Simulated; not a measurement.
**HfO2: response to strain**

HfO2 is deformed so: equal xx and yy strain of +2 %. What stress and forces result, by LAPW, PAW and all-electron datasets made for the crystal?

Computed with an electronic-structure code (DFT LDA, scalar-relativistic, unless a step's input says otherwise).

**1. The structure to begin with**

It takes space group Fm-3m (No. 225, cubic). The conventional cell has a = 5.115 Å, b = 5.115 Å, c = 5.115 Å, α = 90.00°, β = 90.00°, γ = 90.00°. Around Hf (site symmetry m-3m) lie 8 O at 2.21 Å. O (site symmetry -43m) has 4 Hf at 2.21 Å in its first shell of neighbours.

Coordinates:

```
CELL_PARAMETERS angstrom
0.00000 2.55750 2.55750
2.55750 0.00000 2.55750
2.55750 2.55750 0.00000
ATOMIC_POSITIONS crystal
Hf 0.00000 0.00000 0.00000
O 0.25000 0.25000 0.25000
O 0.75000 0.75000 0.75000
```

Atoms are numbered in the order of the input: Hf1, O2, O3.

**2. The deformed structure**

Space group Fm-3m before, I4/mmm after.

**3. Full-potential LAPW**

input.yaml reads:

```yaml
crystal:
  lattice:
    - [0.0, 2.60865, 2.5575]
    - [2.60865, 0.0, 2.5575]
    - [2.60865, 2.60865, 0.0]
  atoms:
    - { symbol: Hf, position: [0.0, 0.0, 0.0] }
    - { symbol: O, position: [0.25, 0.25, 0.25] }
    - { symbol: O, position: [0.75, 0.75, 0.75] }
kpoints:
  mp_grid: { grid: [8, 8, 8] }
  band_path:
    path:
      - [0.0, 0.0, 0.0]
      - [0.0, 0.5, 0.5]
      - [0.25, 0.75, 0.5]
      - [0.0, 0.5, 0.0]
      - [0.0, 0.0, 0.0]
      - [0.5, 0.5, 0.0]
      - [0.38005, 0.61995, 0.0]
      - [-0.38005, 0.38005, 0.0]
      - [0.0, 0.0, 0.0]
    npoints: 5
scf:
  occupations: { method: fermi_dirac, width: 0.01 }
hamiltonian:
  xc: lda
  pseudopotentials: { kind: all_electron, lapw: { basis_error: 0.001 } }
output:
  forces: true
  stress: true
  eigenvalues: true
```

The run is started by

```
$ dft run input.yaml --threads 1 --pin off --max-ram 4096MiB --backend cpu --events-out ev --progress --plain --runs-dir out
```

What it wrote:

```text
LAPW: plane waves up to 9.719 Å⁻¹, error target 1.0e-3 eV per atom; small_component_spin mean_spin; O in spheres of 0.966 Å, 8 of its electrons in bands, Dirac shells []; Hf in spheres of 1.278 Å, 42 of its electrons in bands, Dirac shells []
Engine: dft
Pseudopotentials: kind: all_electron
Pseudopotential: Hf, LAPW, valence charge 42, Koelling and Harmon's equation, gaussian nucleus
Pseudopotential: O, LAPW, valence charge 8, Koelling and Harmon's equation, gaussian nucleus
Functional definition: SPW92
  exchange = slater_x
  correlation = pw_c
Crystal: 3 atoms, lattice volume = 34.808 Å³
Basis set: ecut = 359.8509325648983 eV, 535 PW (Γ), exchange–correlation at level 2
Bands: 35, of which v1, the nominal top of the filled ones, is band 29 counted from 1 (28 counted from 0)
Symmetry: 16 space group operations
Space group: I4/mmm (ITA 139), of the structure as read, at distance tolerance 3.3e-5 Å
k-points: 59 of 512
Non-local potential: Hf, projectors of the file, none
Non-local potential: O, projectors of the file, none
Initial density: superposition of atomic densities (chi_scale 0.1, normalization cell, long waves kept (reshape's long-wave potential 0.00 eV rms))
Initial wavefunctions: plane waves of lowest kinetic energy (no species holds an atomic orbital)
Functional: x = slater, c = lda
iter 1 solved again at ethr=1.30e-2 eV; its pass at ethr=1.00e-1 eV (dr2=7.52e0 eV) is discarded
SCF iter   1: F=—  HF=-414087.934744 eV  |F-HF|=—  |Δ(HF+E_count)|=         —  Δρ=1.34e-1  dr2=7.51e0  ethr=1.30e-2  ⟨swp⟩=2.0  Hψ=12812  notcnv=0
preconditioner: auto → none  [insulator: Δε(μ)=6.582 eV  Ē_g=19.096 eV  σ=0.010 eV  W_gap=1.00  n_scr=14 (ndim 8)  ℏωp=37.8 eV  f_vac=0.053  D(μ)=0.00/eV (n_scr^D=0)  ε∞_Penn≈4.9]
SCF iter   2: F=—  HF=-414085.500729 eV  |F-HF|=—  |Δ(HF+E_count)|=    2.43e0  Δρ=6.82e-2  dr2=1.61e0  ethr=1.30e-2  ⟨swp⟩=3.0  Hψ=6246  notcnv=0
SCF iter   3: F=—  HF=-414083.820205 eV  |F-HF|=—  |Δ(HF+E_count)|=    1.68e0  Δρ=2.50e-2  dr2=2.67e-1  ethr=2.77e-3  ⟨swp⟩=3.0  Hψ=6755  notcnv=0
iter 4 solved again at ethr=2.05e-5 eV; its pass at ethr=4.60e-4 eV (dr2=1.19e-2 eV) is discarded
SCF iter   4: F=—  HF=-414083.770218 eV  |F-HF|=—  |Δ(HF+E_count)|=         —  Δρ=5.11e-3  dr2=1.19e-2  ethr=2.05e-5  ⟨swp⟩=2.0  Hψ=11056  notcnv=0
the basis was enlarged: its passes take 205.8 KiB over the memory plan, 1 of 1 planned eigensolver slots
SCF iter   5: F=—  HF=-414083.741070 eV  |F-HF|=—  |Δ(HF+E_count)|=   2.91e-2  Δρ=6.19e-3  dr2=1.76e-2  ethr=2.05e-5  ⟨swp⟩=2.0  Hψ=6549  notcnv=0
SCF iter   6: F=—  HF=-414083.734099 eV  |F-HF|=—  |Δ(HF+E_count)|=   6.97e-3  Δρ=2.84e-3  dr2=3.67e-3  ethr=2.05e-5  ⟨swp⟩=2.0  Hψ=6449  notcnv=0
SCF iter   7: F=—  HF=-414083.732095 eV  |F-HF|=—  |Δ(HF+E_count)|=   2.00e-3  Δρ=2.23e-4  dr2=1.80e-5  ethr=6.33e-6  ⟨swp⟩=2.0  Hψ=6539  notcnv=0
SCF iter   8: F=—  HF=-414083.732084 eV  |F-HF|=—  |Δ(HF+E_count)|=   1.09e-5  Δρ=4.31e-5  dr2=8.77e-7  ethr=3.10e-8  ⟨swp⟩=2.0  Hψ=6196  notcnv=0
SCF iter   9: F=-414083.732084 eV  HF=-414083.732084 eV  |F-HF|=3.25e-8  |Δ(HF+E_count)|=   3.00e-7  Δρ=7.27e-6  dr2=2.52e-8  ethr=1.51e-9  ⟨swp⟩=2.0  Hψ=6195  notcnv=0
SCF 1 converged in 9 iterations: F = -414083.732084 eV  dr2 = 2.52e-8
NSCF: frozen V_eff on 41 k-points
SCF converged after 9 iterations
Free energy (F): -414083.732084 eV
Harris-Foulkes:  -414083.732084 eV  (|F-HF|=3.25e-8)
Internal energy: -414083.732084 eV  (E = F + TS)
E sigma→0 (E₀):  -414083.732084 eV
Fermi energy:    16.346909 eV
--- Per-component energies (eV) ---
  E_band       = -5949.051863
  E_kinetic    = 460135.203576
  E_xc         = -8608.901633
  E_electrostatic = -865610.034027  (all electrons and nuclei)
  E_smearing   = -0.000000  (= −TS)
  E_closure    = 0.000000  (closes the sum)
  E_atoms      = -414053.704945  (free atoms, spherical and without spin; not in F)
  Σ components = -414083.732084   (vs F -414083.732084, Δ=0.00e0)
  Basis errors (estimates in eV, not in F): energy 3.8e-4 per atom: plane waves 3.5e-4 (2.0e-4 summed), levels above the bands 0.0e0, relativity 8.5e-9, radial functions 3.6e-5, core shells 8.8e-7; eigenvalues (radial functions only) 6.0e-6; not estimated: angular momenta, meshes, grids; target (lapw.basis_error) 1.0e-3; muffin-tin radii O 0.966 Å, Hf 1.278 Å
--- Forces (eV/Å), atoms counted from 1 ---
  atom   1  Hf    -0.00000000     0.00000000     0.00000000
  atom   2  O     -0.00000000    -0.00000000     0.00000000
  atom   3  O     -0.00000000    -0.00000000     0.00000000
  max |Σ_I F_I| component: 2.08e-17 eV/Å
--- Stress (GPa, compression-positive) ---
      -26.862608       0.000000       0.000000
        0.000000     -26.862608       0.000000
        0.000000       0.000000     -18.486629
  P = ⅓ Tr σ = -24.0706 GPa (-240.706 kbar)
--- Band table (eV; the first three rows and the last of 59) ---
  k-point 0: bands = ["-485.6994", "-485.6994", "-357.3407", "-357.3373", "-357.3373", "-185.7487", "-185.7449", "-185.7233", "-185.7233", "-185.7202", "-46.6817", "-15.2105", "-15.1966", "-15.1966", "-3.5327", "-0.8577", "3.3144", "3.3167", "3.3167", "3.3704", "3.3704", "3.3706", "3.5646", "9.5257", "9.5485", "9.5485", "13.9145", "13.9145", "14.1663", "18.0282", "18.1923", "19.7100", "24.1485", "24.1485", "24.1736"]
  k-point 1: bands = ["-485.6994", "-485.6994", "-357.3407", "-357.3373", "-357.3373", "-185.7487", "-185.7449", "-185.7233", "-185.7233", "-185.7202", "-46.6802", "-15.2530", "-15.2100", "-15.2028", "-3.3515", "-0.9854", "3.3170", "3.3191", "3.3200", "3.3660", "3.3663", "3.3706", "3.5256", "9.6788", "9.6869", "9.9284", "13.4929", "13.6483", "13.8450", "18.3055", "18.4452", "20.3196", "23.5290", "23.9215", "23.9249"]
  k-point 2: bands = ["-485.6994", "-485.6994", "-357.3407", "-357.3373", "-357.3373", "-185.7487", "-185.7449", "-185.7233", "-185.7233", "-185.7202", "-46.6768", "-15.3706", "-15.2235", "-15.2177", "-2.9125", "-1.2604", "3.3224", "3.3239", "3.3300", "3.3571", "3.3580", "3.3709", "3.4542", "10.0232", "10.0422", "10.8256", "12.6150", "13.1673", "13.3001", "18.7391", "18.7986", "21.0356", "22.9997", "23.4966", "23.4986"]
  k-point 58: bands = ["-485.6994", "-485.6994", "-357.3407", "-357.3373", "-357.3373", "-185.7487", "-185.7449", "-185.7233", "-185.7233", "-185.7202", "-46.6682", "-15.5537", "-15.2978", "-15.2978", "-1.9447", "-1.6008", "3.3337", "3.3337", "3.3465", "3.3497", "3.3522", "3.3522", "3.3838", "8.3940", "11.2234", "11.2234", "13.0449", "13.0449", "14.7231", "17.9840", "19.5943", "20.7794", "22.1816", "22.1816", "26.7631"]
```

It took 29 s on 1 thread of Arm Neoverse V2, shared host; peak memory 0.44 GiB.

Read from it: pressure -24.07 GPa; gap 3.26 eV.

**4. PAW on the default files**

input.yaml reads:

```yaml
crystal:
  lattice:
    - [0.0, 2.60865, 2.5575]
    - [2.60865, 0.0, 2.5575]
    - [2.60865, 2.60865, 0.0]
  atoms:
    - { symbol: Hf, position: [0.0, 0.0, 0.0] }
    - { symbol: O, position: [0.25, 0.25, 0.25] }
    - { symbol: O, position: [0.75, 0.75, 0.75] }
kpoints:
  mp_grid: { grid: [8, 8, 8] }
scf:
  occupations: { method: fermi_dirac, width: 0.01 }
hamiltonian:
  xc: lda
  pseudopotentials: { kind: paw }
output:
  forces: true
  stress: true
  eigenvalues: true
  efg: { contact_densities: true }
  write_density: true
  write_potential: true
  elf: true
  volumetric_format: npy
```

The run is started by

```
$ dft run input.yaml --threads 1 --pin off --max-ram 4096MiB --backend cpu --events-out ev --progress --plain --runs-dir out
```

What it wrote:

```text
Hf: output.efg is read without spin–orbit coupling, which moves field gradients at and beside such atoms by some per cent and up to a factor of two; PAW files take it under magnetization.noncollinear and magnetization.spin_orbit
[... 1 set-up line as earlier in the session ...]
Pseudopotentials: kind: paw
Pseudopotential: Hf, paw, valence charge 26, recommended cutoff 420 eV (normal)
Pseudopotential: O, paw, valence charge 6, recommended cutoff 420 eV (normal)
[... 3 set-up lines as earlier in the session ...]
Crystal: 3 atoms, lattice volume = 34.808 Å³
Basis set: ecut = 420 eV, 661 PW (Γ)
Bands: 23, of which v1, the nominal top of the filled ones, is band 19 counted from 1 (18 counted from 0)
[... 2 set-up lines as earlier in the session ...]
k-points: 59 of 512
Non-local potential: Hf, projectors of the file, l = 0: 3, l = 1: 2, l = 2: 2, l = 3: 3
Non-local potential: O, projectors of the file, l = 0: 2, l = 1: 2, l = 2: 1
PAW form: soft (Blöchl's): semilocal exchange-correlation on the pseudo side does not see the compensation charge
PAW frozen core: Hf, regenerated for the run's functional, and the local potential with it (the file was generated under x = pbe(κ = 0.804, μ = 0.2195149727645171), c = pbe(β = 0.06672455060314922))
PAW frozen core: O, regenerated for the run's functional, and the local potential with it (the file was generated under x = pbe(κ = 0.804, μ = 0.2195149727645171), c = pbe(β = 0.06672455060314922))
PAW one-centre angular grid: Hf, 590 points (default); XC on 64 Gauss nodes
PAW one-centre angular grid: O, 110 points (default); XC on 64 Gauss nodes
Initial density: superposition of atomic densities (neutral atoms: chi_scale 0, normalization atom), corrected by the library's trained network
Initial wavefunctions: pseudopotential atomic-orbital guess
[... 1 set-up line as earlier in the session ...]
SCF iter   1: F=—  HF=-16592.708912 eV  |F-HF|=—  |Δ(HF+E_count)|=         —  Δρ=1.86e-2  dr2=1.12e-1  ethr=1.77e-3  ⟨swp⟩=4.9  Hψ=5061  notcnv=0
preconditioner: auto → none  [insulator: Δε(μ)=3.019 eV  Ē_g=17.746 eV  σ=0.010 eV  W_gap=1.00  n_scr=14 (ndim 8)  ℏωp=37.8 eV  f_vac=0.071  D(μ)=0.00/eV (n_scr^D=0)  ε∞_Penn≈5.5]
SCF iter   2: F=—  HF=-16592.697187 eV  |F-HF|=—  |Δ(HF+E_count)|=   1.17e-2  Δρ=1.47e-2  dr2=5.84e-2  ethr=2.94e-4  ⟨swp⟩=2.1  Hψ=2943  notcnv=0
SCF iter   3: F=—  HF=-16592.681486 eV  |F-HF|=—  |Δ(HF+E_count)|=   1.57e-2  Δρ=2.36e-3  dr2=7.45e-4  ethr=1.54e-4  ⟨swp⟩=2.0  Hψ=2383  notcnv=0
SCF iter   4: F=—  HF=-16592.681305 eV  |F-HF|=—  |Δ(HF+E_count)|=   1.81e-4  Δρ=4.37e-4  dr2=2.72e-5  ethr=1.96e-6  ⟨swp⟩=2.2  Hψ=2394  notcnv=0
SCF iter   5: F=—  HF=-16592.681275 eV  |F-HF|=—  |Δ(HF+E_count)|=   2.96e-5  Δρ=1.39e-4  dr2=3.85e-6  ethr=7.16e-8  ⟨swp⟩=2.1  Hψ=2343  notcnv=0
SCF iter   6: F=—  HF=-16592.681275 eV  |F-HF|=—  |Δ(HF+E_count)|=   3.46e-7  Δρ=6.67e-5  dr2=1.43e-6  ethr=1.01e-8  ⟨swp⟩=2.0  Hψ=2437  notcnv=0
SCF iter   7: F=-16592.681275 eV  HF=-16592.681275 eV  |F-HF|=5.31e-8  |Δ(HF+E_count)|=   5.19e-7  Δρ=1.44e-5  dr2=6.48e-8  ethr=2.63e-10  ⟨swp⟩=6.5  Hψ=9405  notcnv=0
SCF 1 converged in 7 iterations: F = -16592.681275 eV  dr2 = 6.48e-8
SCF converged after 7 iterations
Free energy (F): -16592.681275 eV
Harris-Foulkes:  -16592.681275 eV  (|F-HF|=5.31e-8)
Internal energy: -16592.681275 eV  (E = F + TS)
E sigma→0 (E₀):  -16592.681275 eV
Fermi energy:    16.107550 eV
--- Per-component energies (eV) ---
  E_band       = -13.912619
  E_kinetic    = 763.083256
  E_local      = -5937.577633  (includes V_loc(G=0)·N_el)
  E_nonlocal   = -1132.868409
  E_hartree    = 2698.129730
  E_xc         = -440.510352
  E_vxc        = -450.498711  (∫ρ·V_xc dr)
  E_paw        = -6977.280127  (= ΣΔE_a)
  E_vpaw       = 1347.663572  (= ΣTr[D̂ρ^β])
  E_aug_tail   = 0.005031  (compensation charges beyond the density's cutoff)
  E_ewald      = -5568.313856
  E_core_change = 2.651086  (= ΣΔE_core)
  E_smearing   = -0.000000  (= −TS)
  E_closure    = 0.000000  (closes the sum)
  Σ components = -16592.681275   (vs F -16592.681275, Δ=0.00e0)
--- Forces (eV/Å), atoms counted from 1 ---
  atom   1  Hf    -0.00000000     0.00000000    -0.00000000
  atom   2  O     -0.00000000     0.00000000     0.00000000
  atom   3  O     -0.00000000     0.00000000     0.00000000
  max |Σ_I F_I| component: 1.73e-18 eV/Å
--- Stress (GPa, compression-positive) ---
      -26.923504       0.000000       0.000000
        0.000000     -26.923504       0.000000
        0.000000       0.000000     -18.541772
  P = ⅓ Tr σ = -24.1296 GPa (-241.296 kbar)
--- PAW observables at the nuclei: V_zz in 10²¹ V/m², potentials from the cell's mean, atoms counted from 1 ---
  atom   1  Hf V_zz =    +2.229786   η = 0.0000   by run symmetry: allowed
            electrostatic potential = -14179.121840 V   contact ρ = 7500150.201042 e/Å³
  atom   2  O  V_zz =    -0.693668   η = 0.0000   by run symmetry: allowed
            electrostatic potential = -629.925324 V   contact ρ = 2124.418714 e/Å³
  atom   3  O  V_zz =    -0.693668   η = 0.0000   by run symmetry: allowed
            electrostatic potential = -629.925324 V   contact ρ = 2124.418714 e/Å³
--- Band table (eV; the first three rows and the last of 59) ---
  k-point 0: bands = ["-46.9288", "-15.4566", "-15.4424", "-15.4424", "-3.7735", "-1.0998", "3.0859", "3.0882", "3.0882", "3.1423", "3.1423", "3.1425", "3.3368", "9.2874", "9.3094", "9.3094", "13.6728", "13.6728", "13.9241", "17.7912", "17.9548", "19.4713", "23.9046"]
  k-point 1: bands = ["-46.9273", "-15.4989", "-15.4559", "-15.4486", "-3.5924", "-1.2273", "3.0884", "3.0907", "3.0915", "3.1380", "3.1383", "3.1425", "3.2979", "9.4397", "9.4472", "9.6884", "13.2512", "13.4068", "13.6039", "18.0673", "18.2066", "20.0807", "23.2863"]
  k-point 2: bands = ["-46.9239", "-15.6166", "-15.4694", "-15.4634", "-3.1534", "-1.5019", "3.0939", "3.0955", "3.1016", "3.1290", "3.1299", "3.1428", "3.2268", "9.7836", "9.8030", "10.5847", "12.3750", "12.9269", "13.0600", "18.4991", "18.5583", "20.7957", "22.7582"]
  k-point 58: bands = ["-46.9152", "-15.7999", "-15.5436", "-15.5436", "-2.1849", "-1.8424", "3.1053", "3.1053", "3.1185", "3.1226", "3.1242", "3.1242", "3.1552", "8.1550", "10.9827", "10.9827", "12.8056", "12.8056", "14.4809", "17.7474", "19.3481", "20.5364", "21.9398"]
```

Wall time 4.5 s (1 thread of Arm Neoverse V2, shared host); peak memory 0.4 GiB.

Result: pressure -24.13 GPa; gap on the k mesh 3.26 eV; Vzz Hf1 2.23 (η = 0.00), O2 -0.69 (η = 0.00) (10²¹ V/m²).

The fields are shown in the conventional cell of this run's space group, carried over from its grid by interpolation.

Density in a lattice plane of the grid's cell (edges 3.69 and 5.12 Å, at 0.000 of the third edge), which holds Hf and O.

Ten even steps from ' ' (0.02 e/Å³) to '@' (35.50 e/Å³):
```
##**--..                      ..--**
--::..                          ..::
                                    
                ......              
              ....::....            
                ......              
                                    
                                    
                                    
                                    
                                    
                                    
                                    
                ......              
              ....::....            
                ......              
                                    
--::..                          ..::
##**--..                      ..--**
@@%%==::                      ::==%%
```
Columns run along the first of these edges and rows up along the second, over one cell in 18 and 20 even steps from the bottom left corner. Atoms in the plane (fractional): Hf at (0.00, 0.00), O at (0.50, 0.75), O at (0.50, 0.25).

ELF in the same plane.

Ten even steps from '0' (0.01) to '9' (0.85):
```
999852123332125899
998632478887423689
765224899999842256
211137997679973111
000158985358985100
000258997679985200
000147899999874100
000124678887642100
000011233333211000
000000000000000000
000011233333211000
000124678887642100
000147899999874100
000258997679985200
000158985358985100
211137997679973111
765224899999842256
998632478887423689
999852123332125899
899962000000026999
```
Columns run along the first of these edges and rows up along the second, over one cell in 18 and 20 even steps from the bottom left corner. Atoms in the plane (fractional): Hf at (0.00, 0.00), O at (0.50, 0.75), O at (0.50, 0.25).

Both are smooth fields of the valence electrons: close to the nuclei they are not physical.

Outside the cores ELF peaks at 0.85 in the shell around O, 0.6 Å from O.

(Part 1 of 2 ends here.)
